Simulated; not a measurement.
# Ga2TeO3: one candidate of a structure search, part 2 of 4

Aim: relax a trial structure of Ga2TeO3 and see where it ends.

DFT PBE, scalar-relativistic, plane waves, PAW. Earlier steps stand in the parts before.

## (4) Coarse relaxation, continued

The end of the coarse run is made exact in the group found at a tolerance of 0.06 Å and reduced to its primitive cell.

input.yaml

```yaml
crystal:
  lattice:
    - [1.5749118108, -8.0235865291, 0.0]
    - [1.5749118108, 8.0235865291, 0.0]
    - [0.0, 0.0, 5.1649550643]
  atoms:
    - { symbol: Ga, position: [0.6151325746, 0.3848674254, 0.0] }
    - { symbol: Ga, position: [0.3848674254, 0.6151325746, 0.0] }
    - { symbol: Te, position: [0.0, 0.0, 0.5] }
    - { symbol: O, position: [0.1678622865, 0.8321377135, 0.0] }
    - { symbol: O, position: [0.8321377135, 0.1678622865, 0.0] }
    - { symbol: O, position: [0.5, 0.5, 0.0] }
basis:
  ecutwfc: 420
kpoints:
  mp_grid: { grid: [6, 6, 4] }
hamiltonian:
  xc: pbe
scf:
  occupations: { method: gaussian, width: 0.1 }
  lower_state_search: "off"
output:
  forces: true
  stress: true
  eigenvalues: true
relax:
  adjacent_minimum: "off"
  f_tol: 0.04
  max_steps: 70
  cell: { stress_tol: 0.4 }
```

Started as:

```bash
> dft run input.yaml --threads 1 --pin off --max-ram 2560MiB --backend cpu --events-out ev --progress --plain --runs-dir out
```

The log of the run (excerpt; [...] marks lines left out):

```text
[...]
relax step  15: F+E_penalty+E_count = -16246.72667316 eV  Δ(F+E_penalty+E_count) = -4.021e-2 eV  max|allowed force component| = 1.366e-2 eV/Å  Δτ_max = 0.0000 Å  P = +0.134 GPa  Ω = 171.538 Å³  stress off target by 3.90e-1 GPa  SCF on the basis re-selected at this cell (its energy is not [...]
SCF converged after 9 iterations
Free energy (F): -16246.726673 eV
[...]
E sigma→0 (E₀):  -16246.720457 eV
[...]
  atoms:
    - { symbol: Ga, position: [0.6045960594804151, 0.39540394051958516, 0.0] }
    - { symbol: Ga, position: [0.39540394051958516, 0.6045960594804151, 4.276423536147513e-50] }
    - { symbol: Te, position: [-1.1767298681809065e-19, 1.1767298681814099e-19, 0.5] }
    - { symbol: O, position: [0.15895239931676003, 0.8410476006832399, -1.7105694144590052e-49] }
    - { symbol: O, position: [0.8410476006832399, 0.15895239931676003, -1.7105694144590052e-49] }
    - { symbol: O, position: [0.5, 0.5, -8.552847072295026e-50] }
```

It took 2.7 min on 1 thread of AMD EPYC 7R43 (Zen 3), shared host; peak memory 0.6 GiB.

(Part 2 of 4 ends here.)
